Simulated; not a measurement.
# InSe: the structure under pressure, part 2 of 4

The task, for InSe: follow the structure under pressure.

DFT PBEsol, scalar-relativistic, plane waves, PAW. The steps go on from the part before.

### 3 Cell and atoms relaxed at 3 GPa

The COD entry's cell or inner coordinates are ideal or old and differ from later refinements, so a difference from it is no clean test against experiment.

It takes the final geometry of step 2.

input.yaml reads:

```yaml
crystal:
  lattice:
    - [2.0045685417, 1.1573381872, 8.427764624]
    - [-2.0045685417, 1.1573381872, 8.427764624]
    - [0.0, -2.3146763743, 8.427764624]
  atoms:
    - { symbol: In, position: [0.000759861, 0.000759861, 0.000759861] }
    - { symbol: In, position: [0.1105799003, 0.1105799003, 0.1105799003] }
    - { symbol: Se, position: [0.6169173326, 0.6169173326, 0.6169173326] }
    - { symbol: Se, position: [0.8277429061, 0.8277429061, 0.8277429061] }
scf:
  occupations: { method: gaussian, width: 0.02 }
output:
  forces: true
  stress: true
  eigenvalues: true
hamiltonian:
  xc: pbesol
basis:
  ecutwfc: 450
kpoints:
  mp_grid: { grid: [9, 9, 9] }
relax:
  f_tol: 0.004
  max_steps: 60
  cell: { stress_tol: 0.02, p_target: 3 }
```

Started as:

```sh
$ dft run input.yaml --threads 4 --pin off --max-ram 10240MiB --backend cpu --events-out ev --progress --plain --runs-dir out
```

The log of the run:

```text
Warning: RAYON_NUM_THREADS=4 ignored (pool sized by the plan → 4); use --threads N
basis.fft_grid_basis auto: the FFT boxes are laid along the combinations [[1, 0, -1], [0, 1, -1], [0, 0, 1]] of the cell's own vectors, 4.009, 4.009 and 8.740 Å long. The dense box has 30×30×64 points. Along the cell's own vectors, as sized, it would have 64×64×64, 4.55 times as many. Of the 6 symmetry operations that the crystal satisfies within crystal.symmetry.tolerance (time reversal apart; of a slab, those that keep its plane) the dense box along the cell's own vectors carries 6, and the one as laid loses 4 of those. basis.fft_grid_basis: typed keeps the cell's own vectors: state it where this run's energies or levels are differenced outside the engine with another run's, or held beside a run that keeps those vectors.
Engine: dft, aarch64-unknown-linux-gnu
Pseudopotentials: kind: paw
Pseudopotential: In, paw, valence charge 13, recommended cutoff 420 eV (normal), In.paw
Pseudopotential: Se, paw, valence charge 16, recommended cutoff 420 eV (normal), Se.paw
Functional definition: PBEsol
  exchange = pbesol_x
  correlation = pbesol_c
Crystal: 4 atoms, lattice volume = 117.313 Å³
Basis set: ecut = 450 eV, 2501 PW (Γ), FFT grids on a1−a3, a2−a3, a3, exchange–correlation on 60×60×128 points (8 copies of the dense FFT grid, shifted against one another)
Bands: 35, of which v1, the nominal top of the filled ones, is band 29 counted from 1 (28 counted from 0)
Symmetry: 6 space group operations
Space group: R3m (ITA 160), of the structure as read, at distance tolerance 4.9e-5 Å
k-points: 85 of 729 (time reversal used)
Non-local potential: In, projectors of the file, l = 0: 2, l = 1: 2, l = 2: 2, l = 3: 2
Non-local potential: Se, projectors of the file, l = 0: 2, l = 1: 2, l = 2: 3, l = 3: 1
PAW form: soft (Blöchl's): semilocal exchange-correlation on the pseudo side does not see the compensation charge
PAW frozen core: In, regenerated for the run's functional, and the local potential with it (the file was generated under x = pbe(κ = 0.804, μ = 0.2195149727645171), c = pbe(β = 0.06672455060314922))
PAW frozen core: Se, regenerated for the run's functional, and the local potential with it (the file was generated under x = pbe(κ = 0.804, μ = 0.2195149727645171), c = pbe(β = 0.06672455060314922))
PAW one-centre angular grid: In, 590 points (default); XC on 64 Gauss nodes
PAW one-centre angular grid: Se, 590 points (default); XC on 64 Gauss nodes
Initial density: superposition of atomic densities (neutral atoms: chi_scale 0, normalization atom), corrected by the library's trained network
Initial wavefunctions: pseudopotential atomic-orbital guess
Functional: x = pbesol(κ = 0.804, μ = 0.12345679012345678), c = pbesol(β = 0.046)
SCF iter   1: F=—  HF=-21901.174104 eV  |F-HF|=—  |Δ(HF+E_count)|=         —  Δρ=4.21e-3  dr2=4.46e-2  ethr=1.77e-3  ⟨swp⟩=7.1  Hψ=12951  notcnv=0
preconditioner: auto → Resta (q_TF=auto, 2.426 Å⁻¹)  ε∞=3.3  [insulator: Δε(μ)=0.566 eV  Ē_g=13.861 eV  σ=0.020 eV  W_gap=1.00  n_scr=30 (ndim 8)  ℏωp=21.1 eV  f_vac=0.088  D(μ)=0.00/eV (n_scr^D=0)  ε∞_Penn≈3.3]
SCF iter   2: F=—  HF=-21901.162620 eV  |F-HF|=—  |Δ(HF+E_count)|=   1.15e-2  Δρ=1.55e-3  dr2=2.90e-3  ethr=7.69e-5  ⟨swp⟩=3.1  Hψ=4378  notcnv=0  defer=96
SCF iter   3: F=—  HF=-21901.162212 eV  |F-HF|=—  |Δ(HF+E_count)|=   4.09e-4  Δρ=6.49e-4  dr2=5.98e-4  ethr=4.99e-6  ⟨swp⟩=2.0  Hψ=4678  notcnv=0  defer=96
SCF iter   4: F=—  HF=-21901.162280 eV  |F-HF|=—  |Δ(HF+E_count)|=   6.81e-5  Δρ=1.99e-4  dr2=5.83e-5  ethr=1.03e-6  ⟨swp⟩=2.0  Hψ=3416  notcnv=0  defer=96
SCF iter   5: F=—  HF=-21901.162317 eV  |F-HF|=—  |Δ(HF+E_count)|=   3.75e-5  Δρ=3.97e-5  dr2=2.13e-6  ethr=1.01e-7  ⟨swp⟩=2.0  Hψ=3644  notcnv=0  defer=96
SCF iter   6: F=—  HF=-21901.162320 eV  |F-HF|=—  |Δ(HF+E_count)|=   3.00e-6  Δρ=8.34e-6  dr2=1.10e-7  ethr=3.68e-9  ⟨swp⟩=2.3  Hψ=3922  notcnv=0  defer=96
SCF iter   7: F=-21901.162320 eV  HF=-21901.162320 eV  |F-HF|=9.85e-9  |Δ(HF+E_count)|=   1.64e-7  Δρ=2.48e-6  dr2=8.77e-9  ethr=1.72e-10  ⟨swp⟩=9.0  Hψ=12068  notcnv=0
SCF 1 converged in 7 iterations: F = -21901.162320 eV  dr2 = 8.77e-9
relax step   1: F+E_penalty+E_count = -21901.16232036 eV  Δ(F+E_penalty+E_count) = +0.000e0 eV  max|allowed force component| = 9.560e-4 eV/Å  Δτ_max = 0.0000 Å  P = -0.005 GPa  Ω = 117.313 Å³  (7 SCF iters, dr2 threshold 1.00e-7 eV, accepted)
Crystal: 4 atoms, lattice volume = 103.072 Å³
Basis set: ecut = 450 eV, 2253 PW (Γ), FFT grids on a1−a3, a2−a3, a3, exchange–correlation on 60×60×128 points (8 copies of the dense FFT grid, shifted against one another)
Initial density: handed on by an earlier stage of this run
Initial wavefunctions: those handed on with the density
iter 1 solved again at ethr=1.11e-3 eV; its pass at ethr=3.10e-3 eV (dr2=6.41e-1 eV) is discarded
SCF iter   1: F=—  HF=-21901.121474 eV  |F-HF|=—  |Δ(HF+E_count)|=         —  Δρ=1.34e-2  dr2=6.41e-1  ethr=1.11e-3  ⟨swp⟩=1.0  Hψ=15234  notcnv=0
preconditioner: auto → Resta (q_TF=auto, 2.479 Å⁻¹)  ε∞=3.5  [insulator: Δε(μ)=0.701 eV  Ē_g=14.265 eV  σ=0.020 eV  W_gap=1.00  n_scr=30 (ndim 8)  ℏωp=22.5 eV  f_vac=0.025  D(μ)=0.00/eV (n_scr^D=0)  ε∞_Penn≈3.5]
SCF iter   2: F=—  HF=-21900.994058 eV  |F-HF|=—  |Δ(HF+E_count)|=   1.27e-1  Δρ=5.57e-3  dr2=2.29e-2  ethr=1.10e-3  ⟨swp⟩=3.0  Hψ=4116  notcnv=0
SCF iter   3: F=—  HF=-21900.987816 eV  |F-HF|=—  |Δ(HF+E_count)|=   6.24e-3  Δρ=2.59e-3  dr2=4.94e-3  ethr=3.94e-5  ⟨swp⟩=2.2  Hψ=6288  notcnv=0  defer=84
SCF iter   4: F=—  HF=-21900.987553 eV  |F-HF|=—  |Δ(HF+E_count)|=   2.63e-4  Δρ=6.31e-4  dr2=4.38e-4  ethr=8.52e-6  ⟨swp⟩=2.0  Hψ=5782  notcnv=0  defer=84
SCF iter   5: F=—  HF=-21900.987628 eV  |F-HF|=—  |Δ(HF+E_count)|=   7.54e-5  Δρ=2.28e-4  dr2=6.00e-5  ethr=7.55e-7  ⟨swp⟩=2.0  Hψ=5411  notcnv=0  defer=84
SCF iter   6: F=—  HF=-21900.987655 eV  |F-HF|=—  |Δ(HF+E_count)|=   2.65e-5  Δρ=5.38e-5  dr2=4.55e-6  ethr=1.03e-7  ⟨swp⟩=2.0  Hψ=5315  notcnv=0  defer=84
SCF iter   7: F=—  HF=-21900.987661 eV  |F-HF|=—  |Δ(HF+E_count)|=   6.46e-6  Δρ=2.01e-5  dr2=5.74e-7  ethr=7.85e-9  ⟨swp⟩=2.0  Hψ=5024  notcnv=0  defer=84
SCF iter   8: F=-21900.987661 eV  HF=-21900.987661 eV  |F-HF|=5.14e-8  |Δ(HF+E_count)|=   4.13e-7  Δρ=6.63e-6  dr2=7.48e-8  ethr=6.90e-10  ⟨swp⟩=8.9  Hψ=13728  notcnv=0
SCF 2 converged in 8 iterations: F = -21900.987661 eV  dr2 = 7.48e-8
relax step   2: F+E_penalty+E_count = -21900.98766141 eV  Δ(F+E_penalty+E_count) = +1.747e-1 eV  max|allowed force component| = 2.074e-1 eV/Å  Δτ_max = 0.1699 Å  P = +4.625 GPa  Ω = 103.072 Å³  energy of the carried Pulay correction = +1.980e-3 eV  (8 SCF iters, dr2 threshold 4.00e-7 eV, accepted)
Crystal: 4 atoms, lattice volume = 107.394 Å³
Basis set: ecut = 450 eV, 2331 PW (Γ), FFT grids on a1−a3, a2−a3, a3, exchange–correlation on 60×60×128 points (8 copies of the dense FFT grid, shifted against one another)
iter 1 solved again at ethr=1.25e-4 eV; its pass at ethr=3.10e-3 eV (dr2=7.24e-2 eV) is discarded
SCF iter   1: F=—  HF=-21901.106282 eV  |F-HF|=—  |Δ(HF+E_count)|=         —  Δρ=3.70e-3  dr2=7.21e-2  ethr=1.25e-4  ⟨swp⟩=2.1  Hψ=15227  notcnv=0
preconditioner: auto → Resta (q_TF=auto, 2.462 Å⁻¹)  ε∞=3.5  [insulator: Δε(μ)=0.702 eV  Ē_g=14.032 eV  σ=0.020 eV  W_gap=1.00  n_scr=30 (ndim 8)  ℏωp=22.1 eV  f_vac=0.044  D(μ)=0.00/eV (n_scr^D=0)  ε∞_Penn≈3.5]
SCF iter   2: F=—  HF=-21901.092530 eV  |F-HF|=—  |Δ(HF+E_count)|=   1.38e-2  Δρ=1.15e-3  dr2=1.58e-3  ethr=1.24e-4  ⟨swp⟩=3.0  Hψ=4108  notcnv=0
SCF iter   3: F=—  HF=-21901.092218 eV  |F-HF|=—  |Δ(HF+E_count)|=   3.12e-4  Δρ=5.76e-4  dr2=3.93e-4  ethr=2.73e-6  ⟨swp⟩=2.0  Hψ=5917  notcnv=0
SCF iter   4: F=—  HF=-21901.092219 eV  |F-HF|=—  |Δ(HF+E_count)|=   9.90e-7  Δρ=1.93e-4  dr2=5.36e-5  ethr=6.78e-7  ⟨swp⟩=3.0  Hψ=5850  notcnv=0
SCF iter   5: F=—  HF=-21901.092230 eV  |F-HF|=—  |Δ(HF+E_count)|=   1.15e-5  Δρ=6.02e-5  dr2=4.83e-6  ethr=9.24e-8  ⟨swp⟩=2.6  Hψ=5052  notcnv=0
SCF iter   6: F=-21901.092234 eV  HF=-21901.092234 eV  |F-HF|=5.03e-7  |Δ(HF+E_count)|=   3.60e-6  Δρ=1.58e-5  dr2=3.32e-7  ethr=6.90e-10  ⟨swp⟩=3.2  Hψ=12016  notcnv=0
SCF 3 converged in 6 iterations: F = -21901.092234 eV  dr2 = 3.32e-7
relax step   3: F+E_penalty+E_count = -21901.09223441 eV  Δ(F+E_penalty+E_count) = -1.046e-1 eV  max|allowed force component| = 5.230e-2 eV/Å  Δτ_max = 0.0295 Å  P = +2.569 GPa  Ω = 107.394 Å³  energy of the carried Pulay correction = +1.352e-3 eV  (6 SCF iters, dr2 threshold 4.00e-7 eV, accepted)
Crystal: 4 atoms, lattice volume = 106.753 Å³
Basis set: ecut = 450 eV, 2301 PW (Γ), FFT grids on a1−a3, a2−a3, a3, exchange–correlation on 60×60×128 points (8 copies of the dense FFT grid, shifted against one another)
iter 1 solved again at ethr=1.43e-6 eV; its pass at ethr=3.10e-3 eV (dr2=8.27e-4 eV) is discarded
SCF iter   1: F=—  HF=-21901.083598 eV  |F-HF|=—  |Δ(HF+E_count)|=         —  Δρ=7.24e-4  dr2=8.76e-4  ethr=1.43e-6  ⟨swp⟩=2.6  Hψ=15829  notcnv=0
preconditioner: auto → Resta (q_TF=auto, 2.465 Å⁻¹)  ε∞=3.5  [insulator: Δε(μ)=0.638 eV  Ē_g=14.074 eV  σ=0.020 eV  W_gap=1.00  n_scr=30 (ndim 8)  ℏωp=22.2 eV  f_vac=0.040  D(μ)=0.00/eV (n_scr^D=0)  ε∞_Penn≈3.5]
SCF iter   2: F=—  HF=-21901.083420 eV  |F-HF|=—  |Δ(HF+E_count)|=   1.78e-4  Δρ=3.45e-4  dr2=5.98e-5  ethr=1.43e-6  ⟨swp⟩=2.0  Hψ=3784  notcnv=0
SCF iter   3: F=—  HF=-21901.083410 eV  |F-HF|=—  |Δ(HF+E_count)|=   9.50e-6  Δρ=1.46e-4  dr2=1.33e-5  ethr=1.03e-7  ⟨swp⟩=2.0  Hψ=5435  notcnv=0
SCF iter   4: F=—  HF=-21901.083411 eV  |F-HF|=—  |Δ(HF+E_count)|=   5.90e-7  Δρ=2.75e-5  dr2=1.01e-6  ethr=2.30e-8  ⟨swp⟩=2.0  Hψ=5440  notcnv=0
SCF iter   5: F=-21901.083411 eV  HF=-21901.083411 eV  |F-HF|=6.80e-8  |Δ(HF+E_count)|=   1.11e-8  Δρ=1.07e-5  dr2=1.24e-7  ethr=6.90e-10  ⟨swp⟩=5.9  Hψ=12876  notcnv=0
SCF 4 converged in 5 iterations: F = -21901.083411 eV  dr2 = 1.24e-7
relax step   4: F+E_penalty+E_count = -21901.08341104 eV  Δ(F+E_penalty+E_count) = +8.823e-3 eV  max|allowed force component| = 4.040e-2 eV/Å  Δτ_max = 0.0090 Å  P = +2.839 GPa  Ω = 106.753 Å³  energy of the carried Pulay correction = +1.444e-3 eV  (5 SCF iters, dr2 threshold 4.00e-7 eV, accepted)
Crystal: 4 atoms, lattice volume = 106.509 Å³
Basis set: ecut = 450 eV, 2289 PW (Γ), FFT grids on a1−a3, a2−a3, a3, exchange–correlation on 60×60×128 points (8 copies of the dense FFT grid, shifted against one another)
iter 1 solved again at ethr=1.10e-6 eV; its pass at ethr=3.10e-3 eV (dr2=6.40e-4 eV) is discarded
SCF iter   1: F=—  HF=-21901.079556 eV  |F-HF|=—  |Δ(HF+E_count)|=         —  Δρ=7.79e-4  dr2=6.22e-4  ethr=1.10e-6  ⟨swp⟩=3.0  Hψ=16137  notcnv=0
preconditioner: auto → Resta (q_TF=auto, 2.465 Å⁻¹)  ε∞=3.5  [insulator: Δε(μ)=0.593 eV  Ē_g=14.089 eV  σ=0.020 eV  W_gap=1.00  n_scr=30 (ndim 8)  ℏωp=22.2 eV  f_vac=0.041  D(μ)=0.00/eV (n_scr^D=0)  ε∞_Penn≈3.5]
SCF iter   2: F=—  HF=-21901.079404 eV  |F-HF|=—  |Δ(HF+E_count)|=   1.52e-4  Δρ=3.60e-4  dr2=1.18e-4  ethr=1.07e-6  ⟨swp⟩=2.3  Hψ=3762  notcnv=0
SCF iter   3: F=—  HF=-21901.079373 eV  |F-HF|=—  |Δ(HF+E_count)|=   3.06e-5  Δρ=1.20e-4  dr2=1.86e-5  ethr=2.04e-7  ⟨swp⟩=2.0  Hψ=3504  notcnv=0
SCF iter   4: F=—  HF=-21901.079370 eV  |F-HF|=—  |Δ(HF+E_count)|=   3.46e-6  Δρ=2.59e-5  dr2=1.01e-6  ethr=3.20e-8  ⟨swp⟩=2.0  Hψ=5440  notcnv=0
SCF iter   5: F=-21901.079370 eV  HF=-21901.079370 eV  |F-HF|=6.99e-8  |Δ(HF+E_count)|=   3.69e-7  Δρ=1.24e-5  dr2=1.72e-7  ethr=6.90e-10  ⟨swp⟩=6.5  Hψ=13162  notcnv=0
SCF 5 converged in 5 iterations: F = -21901.079370 eV  dr2 = 1.72e-7
relax step   5: F+E_penalty+E_count = -21901.07936971 eV  Δ(F+E_penalty+E_count) = +4.041e-3 eV  max|allowed force component| = 5.236e-2 eV/Å  Δτ_max = 0.0094 Å  P = +3.135 GPa  Ω = 106.509 Å³  energy of the carried Pulay correction = +1.479e-3 eV  (5 SCF iters, dr2 threshold 4.00e-7 eV, accepted)
Crystal: 4 atoms, lattice volume = 106.563 Å³
iter 1 solved again at ethr=3.13e-7 eV; its pass at ethr=3.10e-3 eV (dr2=1.82e-4 eV) is discarded
SCF iter   1: F=—  HF=-21901.080790 eV  |F-HF|=—  |Δ(HF+E_count)|=         —  Δρ=3.55e-4  dr2=1.82e-4  ethr=3.13e-7  ⟨swp⟩=2.2  Hψ=14533  notcnv=0
preconditioner: auto → Resta (q_TF=auto, 2.465 Å⁻¹)  ε∞=3.5  [insulator: Δε(μ)=0.601 eV  Ē_g=14.079 eV  σ=0.020 eV  W_gap=1.00  n_scr=30 (ndim 8)  ℏωp=22.2 eV  f_vac=0.041  D(μ)=0.00/eV (n_scr^D=0)  ε∞_Penn≈3.5]
SCF iter   2: F=—  HF=-21901.080744 eV  |F-HF|=—  |Δ(HF+E_count)|=   4.56e-5  Δρ=1.41e-4  dr2=2.05e-5  ethr=3.13e-7  ⟨swp⟩=2.8  Hψ=4493  notcnv=0
SCF iter   3: F=—  HF=-21901.080737 eV  |F-HF|=—  |Δ(HF+E_count)|=   7.71e-6  Δρ=5.55e-5  dr2=3.69e-6  ethr=3.53e-8  ⟨swp⟩=2.9  Hψ=5330  notcnv=0
SCF iter   4: F=—  HF=-21901.080736 eV  |F-HF|=—  |Δ(HF+E_count)|=   8.21e-7  Δρ=1.39e-5  dr2=2.75e-7  ethr=6.36e-9  ⟨swp⟩=2.0  Hψ=5440  notcnv=0
SCF iter   5: F=-21901.080736 eV  HF=-21901.080736 eV  |F-HF|=2.17e-9  |Δ(HF+E_count)|=   6.32e-8  Δρ=5.03e-6  dr2=2.91e-8  ethr=2.95e-10  ⟨swp⟩=5.0  Hψ=11482  notcnv=0
SCF 6 converged in 5 iterations: F = -21901.080736 eV  dr2 = 2.91e-8
relax step   6: F+E_penalty+E_count = -21901.08073583 eV  Δ(F+E_penalty+E_count) = -1.366e-3 eV  max|allowed force component| = 1.161e-3 eV/Å  Δτ_max = 0.0034 Å  P = +3.000 GPa  Ω = 106.563 Å³  energy of the carried Pulay correction = +1.471e-3 eV  (5 SCF iters, dr2 threshold 1.71e-7 eV, accepted)
Basis set: ecut = 450 eV, 2289 PW (Γ), FFT grids on a1−a3, a2−a3, a3, exchange–correlation on 60×60×120 points (8 copies of the dense FFT grid, shifted against one another)
Initial wavefunctions: pseudopotential atomic-orbital guess (no wavefunctions were taken with the density)
iter 1 solved again at ethr=1.39e-7 eV; its pass at ethr=3.10e-3 eV (dr2=8.07e-5 eV) is discarded
SCF iter   1: F=—  HF=-21901.079625 eV  |F-HF|=—  |Δ(HF+E_count)|=         —  Δρ=8.15e-5  dr2=1.12e-6  ethr=1.39e-7  ⟨swp⟩=3.1  Hψ=20259  notcnv=0
preconditioner: auto → Resta (q_TF=auto, 2.465 Å⁻¹)  ε∞=3.5  [insulator: Δε(μ)=0.604 eV  Ē_g=14.080 eV  σ=0.020 eV  W_gap=1.00  n_scr=30 (ndim 8)  ℏωp=22.2 eV  f_vac=0.041  D(μ)=0.00/eV (n_scr^D=0)  ε∞_Penn≈3.5]
SCF iter   2: F=—  HF=-21901.079628 eV  |F-HF|=—  |Δ(HF+E_count)|=   3.51e-6  Δρ=4.10e-5  dr2=3.06e-7  ethr=1.93e-9  ⟨swp⟩=2.0  Hψ=5333  notcnv=0
SCF iter   3: F=—  HF=-21901.079629 eV  |F-HF|=—  |Δ(HF+E_count)|=   3.36e-7  Δρ=9.36e-6  dr2=2.24e-8  ethr=5.27e-10  ⟨swp⟩=3.0  Hψ=4615  notcnv=0
SCF iter   4: F=—  HF=-21901.079629 eV  |F-HF|=—  |Δ(HF+E_count)|=   1.41e-8  Δρ=8.08e-7  dr2=1.55e-9  ethr=3.87e-11  ⟨swp⟩=2.0  Hψ=5440  notcnv=0
SCF iter   5: F=—  HF=-21901.079629 eV  |F-HF|=—  |Δ(HF+E_count)|=  4.37e-10  Δρ=3.95e-7  dr2=1.83e-10  ethr=2.68e-12  ⟨swp⟩=2.0  Hψ=5440  notcnv=0
SCF iter   6: F=—  HF=-21901.079629 eV  |F-HF|=—  |Δ(HF+E_count)|=  8.73e-11  Δρ=1.29e-7  dr2=3.67e-11  ethr=1.00e-12  ⟨swp⟩=1.0  Hψ=2975  notcnv=0
SCF iter   7: F=-21901.079629 eV  HF=-21901.079629 eV  |F-HF|=3.64e-12  |Δ(HF+E_count)|=  1.82e-11  Δρ=2.72e-8  dr2=1.16e-12  ethr=1.00e-12  ⟨swp⟩=4.8  Hψ=12103  notcnv=0
SCF 7 converged in 7 iterations: F = -21901.079629 eV  dr2 = 1.16e-12
relax step   7: F+E_penalty+E_count = -21901.07962861 eV  Δ(F+E_penalty+E_count) = +1.107e-3 eV  max|allowed force component| = 1.193e-3 eV/Å  Δτ_max = 0.0000 Å  P = +2.991 GPa  Ω = 106.563 Å³  stress off target by 9.46e-3 GPa  SCF on the basis re-selected at this cell (its energy is not comparable with the rows above)  (7 SCF iters)
basis re-selected at this cell: Δ(F+E_penalty+E_count) = +1.107e-3 eV, ΔP = -0.009 GPa vs the last step (what re-selecting the basis moved, of the pressure what is left beyond the Pulay correction that the steps carried, after the strain that the cell walked since its last selection, with what the two solves' SCF thresholds leave and, on support functions, any second-order correction that the steps lacked; it is no measure of the basis error at this ecutwfc). The dense FFT grid was sized anew with the basis: this SCF ran on 30×30×60 points, the steps before it on 30×30×64, so part of this shift can come from that change (see relax.cell in the input reference). This SCF's stress stands 9.46e-3 GPa from its target on what of the cell is left free (relax.cell.stress_tol is 2.00e-2 GPa) and its largest allowed force component is 1.19e-3 eV/Å (relax.f_tol is 4.00e-3 eV/Å): within both
SCF converged after 7 iterations
Free energy (F): -21901.079629 eV
Harris-Foulkes:  -21901.079629 eV  (|F-HF|=3.64e-12)
Internal energy: -21901.079629 eV  (E = F + TS)
E sigma→0 (E₀):  -21901.079629 eV
Fermi energy:    8.711762 eV
--- Per-component energies (eV) ---
  E_band       = -855.427582
  E_kinetic    = 726.129052
  E_local      = -7566.193579  (includes V_loc(G=0)·N_el)
  E_nonlocal   = -448.554514
  E_hartree    = 3500.315119
  E_xc         = -634.556976
  E_vxc        = -397.186154  (∫ρ·V_xc dr)
  E_paw        = -11903.920649  (= ΣΔE_a)
  E_vpaw       = -170.251669  (= ΣTr[D̂ρ^β])
  E_aug_tail   = -0.000932  (compensation charges beyond the density's cutoff)
  E_ewald      = -5576.785855
  E_core_change = 2.488706  (= ΣΔE_core)
  E_smearing   = -0.000000  (= −TS)
  E_closure    = -0.000000  (closes the sum)
  Σ components = -21901.079629   (vs F -21901.079629, Δ=0.00e0)
--- Forces (eV/Å), atoms counted from 1 ---
  atom   1  In     0.00000000     0.00000000     0.00087491
  atom   2  In    -0.00000000    -0.00000000    -0.00113887
  atom   3  Se     0.00000000    -0.00000000    -0.00092867
  atom   4  Se     0.00000000     0.00000000     0.00119262
  max |Σ_I F_I| component: 2.63e-9 eV/Å
--- Stress (GPa, compression-positive) ---
        2.990542      -0.000000       0.000000
        0.000000       2.990542       0.000000
       -0.000000       0.000000       2.992188
  P = ⅓ Tr σ = 2.9911 GPa (29.911 kbar)
--- Band table (eV; the first three rows and the last of 85) ---
  k-point 0: bands = ["-39.2199", "-39.2199", "-39.2152", "-39.2152", "-39.2003", "-39.2003", "-39.1983", "-39.1983", "-39.1923", "-39.1915", "-6.5020", "-6.2760", "-6.2760", "-6.1707", "-6.1707", "-6.1634", "-6.1634", "-5.9600", "-5.9587", "-5.9587", "-5.6018", "-4.8443", "1.5687", "4.9980", "6.5136", "6.9749", "6.9749", "7.2726", "7.2726", "10.5337", "10.6637", "12.8293", "12.8293", "13.2552", "13.9114"]
  k-point 1: bands = ["-39.2199", "-39.2198", "-39.2151", "-39.2151", "-39.2003", "-39.2003", "-39.1983", "-39.1983", "-39.1923", "-39.1915", "-6.5034", "-6.3523", "-6.2743", "-6.2359", "-6.1682", "-6.1602", "-6.1552", "-5.9996", "-5.9600", "-5.8955", "-5.4204", "-4.7170", "1.6875", "4.6589", "6.0603", "6.7478", "6.7900", "7.1453", "7.1721", "10.7313", "11.2366", "12.1715", "12.9373", "13.1742", "13.7311"]
  k-point 2: bands = ["-39.2199", "-39.2197", "-39.2151", "-39.2150", "-39.2003", "-39.2003", "-39.1984", "-39.1983", "-39.1923", "-39.1914", "-6.5406", "-6.4354", "-6.3592", "-6.2728", "-6.1796", "-6.1339", "-6.1312", "-6.0185", "-5.9631", "-5.8396", "-5.0097", "-4.3985", "1.9738", "3.8686", "4.8744", "6.4061", "6.4916", "6.8171", "7.2917", "10.5496", "10.7409", "12.4253", "12.6682", "13.1375", "14.6057"]
  k-point 84: bands = ["-39.2199", "-39.2198", "-39.2151", "-39.2151", "-39.2003", "-39.2003", "-39.1983", "-39.1983", "-39.1923", "-39.1915", "-6.5019", "-6.3289", "-6.2749", "-6.2676", "-6.1681", "-6.1600", "-6.1551", "-6.0160", "-5.9597", "-5.8972", "-5.2524", "-4.8971", "2.2020", "3.6931", "6.2294", "6.4133", "6.7148", "7.2391", "8.4096", "9.7417", "11.1874", "12.2000", "12.7707", "13.5304", "14.4549"]
--- Relaxed structure (6 steps of the walk, 6 accepted, 1 SCFs on fresh bases) ---
  F+E_penalty+E_count = -21901.07962861 eV   max|allowed force component| = 1.193e-3 eV/Å   (the final SCF, on the basis selected at the relaxed cell)
  cell:  # Å, volume = 106.5634 Å³
    - [1.964747604296208, 1.134347558245848, 7.969002179821087]
    - [-1.964747604296208, 1.134347558245848, 7.969002179821087]
    - [9.343717516392933e-34, -2.2686951164444173, 7.969002179827816]
  atoms:
    - { symbol: In, position: [-0.001396754347001545, -0.001396754347001545, -0.0013967543470015473] }
    - { symbol: In, position: [0.11282660612712626, 0.11282660612712626, 0.11282660612712628] }
    - { symbol: Se, position: [0.6108903135213073, 0.6108903135213073, 0.6108903135213074] }
    - { symbol: Se, position: [0.8336798346985681, 0.8336798346985681, 0.8336798346985683] }
```

It took 66 s on 4 threads of Arm Neoverse V1, shared host; peak memory 0.65 GiB.

Relaxation path:

```csv
step,E - E(step 1) (eV/cell),largest force component (eV/Å),pressure (GPa),volume (Å³)
1,0.0000,0.0010,0.00,117.31
2,0.1747,0.2074,4.62,103.07
3,0.0701,0.0523,2.57,107.39
4,0.0789,0.0404,2.84,106.75
5,0.0829,0.0524,3.13,106.51
6,0.0816,0.0012,3.00,106.56
7,0.0827,0.0012,2.99,106.56
```

Step 1 is the start. Step 7 repeats the geometry before it on a plane-wave basis chosen anew for that cell, so its energy need not be comparable with the rows above.

Lengths and angles in the start's conventional setting:

«Before» is this run's own start.

|  | before | after | change |
| --- | --- | --- | --- |
| a (Å) | 4.009 | 3.929 | -2.0 % |
| b (Å) | 4.009 | 3.929 | -2.0 % |
| c (Å) | 25.283 | 23.907 | -5.4 % |
| volume (Å³/atom) | 29.33 | 26.64 | -9.2 % |
| shortest distance (Å) | 2.643 | 2.612 | -1.2 % |
| space group (0.01 Å) | R3m | R3m | same |

Forces and stress were held to the start's 6 operations: a distortion of lower symmetry was not tested.

(Continued in part 3 of 4.)
